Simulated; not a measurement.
**CoCl (triplet): inputs that go wrong**

3 inputs are run for CoCl (triplet) as typed; the log has to tell whether the result can be used and what must change.

Method: the settings change from run to run; program: unnamed code, Gaussian basis.

16 further runs of the same task are left out: 3 for a known fault of the program, 5 that didn't finish, 8 set aside as unsound or not needed. Runs told in other sessions of the task aren't counted.

### Step 1. What is computed

The geometry is a PBE0/def2-TZVP stationary point (not a proven minimum).

2 atoms, charge 0, spin multiplicity 3.

Atoms are counted from 1 here; the program's logs count them from 0.

Bond lengths: Co1–Cl2 2.092 Å.

Geometry (Å):

```csv
atom,x (Å),y (Å),z (Å)
Co1,0.00000,0.00000,0.00000
Cl2,0.00000,0.00000,2.09240
```

### Step 2. Input 1

Contents of in.yaml:

```yaml
crystal:
  periodic: [false, false, false]
  atoms:
    - {symbol: Co, position_ang: [0.000000, 0.000000, 0.000000]}
    - {symbol: Cl, position_ang: [0.000000, 0.000000, 2.092400]}
basis:
  gaussian: {orbitals: def2-SVP}
magnetization: {spin_polarized: false, initial_magnetization: 2}
correlation: {method: mp2, frozen_orbitals: {Co: 0}}
```

Started as:

```
> dft run in.yaml --threads 1 --pin off --events-out ev --progress --plain --max-ram 2393MiB
```

The log of the run:

```text
Functional definition: HF
  name "HF"
  cite "Fock, Z. Phys. 61, 126 (1930) doi:10.1007/BF01340294"
  parent pbe
  exchange = exact_x
  correlation = 0
Error: "frozen_orbitals" has no count for Cl
```

Run time: 0.03 s. Hardware: 1 thread of Intel Xeon 6975P-C, shared host.

Diagnosis: The run was refused. The frozen-orbital counts are incomplete or too large. To mend it, leave frozen_orbitals out, or give each element a count that its core has.

### Step 3. Input 2

Contents of in.yaml:

```yaml
crystal:
  periodic: [false, false, false]
  atoms:
    - {symbol: Co, position_ang: [0.000000, 0.000000, 0.000000]}
    - {symbol: Cl, position_ang: [0.000000, 0.000000, 2.092400]}
basis:
  gaussian: {orbitals: cc-pVDZ}
magnetization: {spin_polarized: false, initial_magnetization: 2}
correlation: {active_space: {window: {electrons: 2, orbitals: 200}}}
scf: {lower_state_search: off}
```

Same command.

The log of the run:

```text
Functional definition: HF
  name "HF"
  cite "Fock, Z. Phys. 61, 126 (1930) doi:10.1007/BF01340294"
  parent pbe
  exchange = exact_x
  correlation = 0
these checks for a lower state are left out or cut short: stability, starts, cluster_reference, orbital_swaps, neighbouring_geometries, increment
661 factors; integrals over basis functions are off by at most 6.4e-4 eV
mean field evaluation 1: about -50072.9758 eV, gradient 9.9e1 eV
mean field evaluation 2: about -50072.9893 eV, gradient 9.9e1 eV
mean field evaluation 4: about -50090.9748 eV, gradient 3.1e1 eV
mean field evaluation 8: about -50093.6175 eV, gradient 2.3e0 eV
mean field evaluation 16: about -50093.6431 eV, gradient 2.3e-6 eV
mean field -50093.64311954 eV, -1840.9074299521 hartree, gradient 1.1e-6 eV, S^2 2.000000; 0 other end points of the search recorded, 0 dependent functions left out
reference -50093.64311954 eV, -1840.9074299521 hartree; 23, 21 occupied and 38, 40 virtual orbitals, 661 factors
Error: 2 electrons in 200 orbitals form no window around the highest filled level of the reference
```

It took 0.81 s on 1 thread of Intel Xeon 6975P-C, shared host.

Diagnosis: The run stopped with an error. The active window can't be built from these electrons and orbitals. To mend it, choose counts that fit the spin, the electrons and the basis.

### Step 4. Input 3

Contents of in.yaml:

```yaml
crystal:
  periodic: [false, false, false]
  atoms:
    - {symbol: Co, position_ang: [0.000000, 0.000000, 0.000000]}
    - {symbol: Cl, position_ang: [0.000000, 0.000000, 2.092400]}
basis:
  gaussian: {orbitals: def2-SVPD}
magnetization: {spin_polarized: false, initial_magnetization: 2}
correlation: {method: sc_nevpt2, electrons: outside_noble_gas, active_space: {window: {electrons: 22, orbitals: 14}}}
```

Launched as before.

The log of the run:

```text
Functional definition: HF
  name "HF"
  cite "Fock, Z. Phys. 61, 126 (1930) doi:10.1007/BF01340294"
  parent pbe
  exchange = exact_x
  correlation = 0
599 factors; integrals over basis functions are off by at most 8.9e-4 eV
mean field evaluation 1: about -50071.8642 eV, gradient 6.3e1 eV
mean field evaluation 2: about -50071.9495 eV, gradient 6.3e1 eV
mean field evaluation 4: about -50080.0836 eV, gradient 2.5e1 eV
mean field evaluation 8: about -50082.9894 eV, gradient 6.7e0 eV
mean field evaluation 16: about -50084.1697 eV, gradient 5.3e-2 eV
mean field evaluation 32: about -50084.1895 eV, gradient 8.2e-2 eV
mean field evaluation 64: about -50084.1065 eV, gradient 3.9e-1 eV
mean field evaluation 96: about -50082.7385 eV, gradient 6.1e-1 eV
mean field evaluation 128: about -50082.7299 eV, gradient 1.8e0 eV
mean field evaluation 160: about -50084.1944 eV, gradient 1.4e-1 eV
mean field evaluation 192: about -50083.6578 eV, gradient 5.8e0 eV
mean field evaluation 224: about -50084.1688 eV, gradient 1.5e-1 eV
mean field evaluation 256: about -50084.1899 eV, gradient 8.5e-2 eV
mean field evaluation 288: about -50082.9788 eV, gradient 7.9e0 eV
mean field evaluation 320: about -50083.1666 eV, gradient 6.3e-1 eV
mean field evaluation 352: about -50081.4468 eV, gradient 1.4e1 eV
mean field evaluation 384: about -50083.9585 eV, gradient 8.7e-1 eV
mean field -50084.19453216 eV, -1840.5602007706 hartree, gradient 2.0e-6 eV, S^2 2.000000; 19 other end points of the search recorded, 0 dependent functions left out
reference -50084.16979111 eV, -1840.5592915537 hartree; 23, 21 occupied and 38, 40 virtual orbitals, 599 factors
```

It took 99 s on 1 thread of Intel Xeon 6975P-C, shared host.

Diagnosis: The run was cut at its time limit. The job is too large for the time given. Cure: a smaller basis or space, or a lower level; a longer limit helps only where the log shows it near its end.

### Step 5. Summary

```csv
input,level,ended,cause,time
1,MP2 on ROHF/def2-SVP,refused,the frozen-orbital counts are incomplete or too large,0.03 s
2,"CASSCF(2,200)/cc-pVDZ",stopped by an error,the active window can't be built from these electrons and orbitals,0.81 s
3,"NEVPT2(22,14)/def2-SVPD",cut at its time limit,the job is too large for the time given,99 s
```

1 refused, 1 stopped by an error, 1 cut at its time limit.
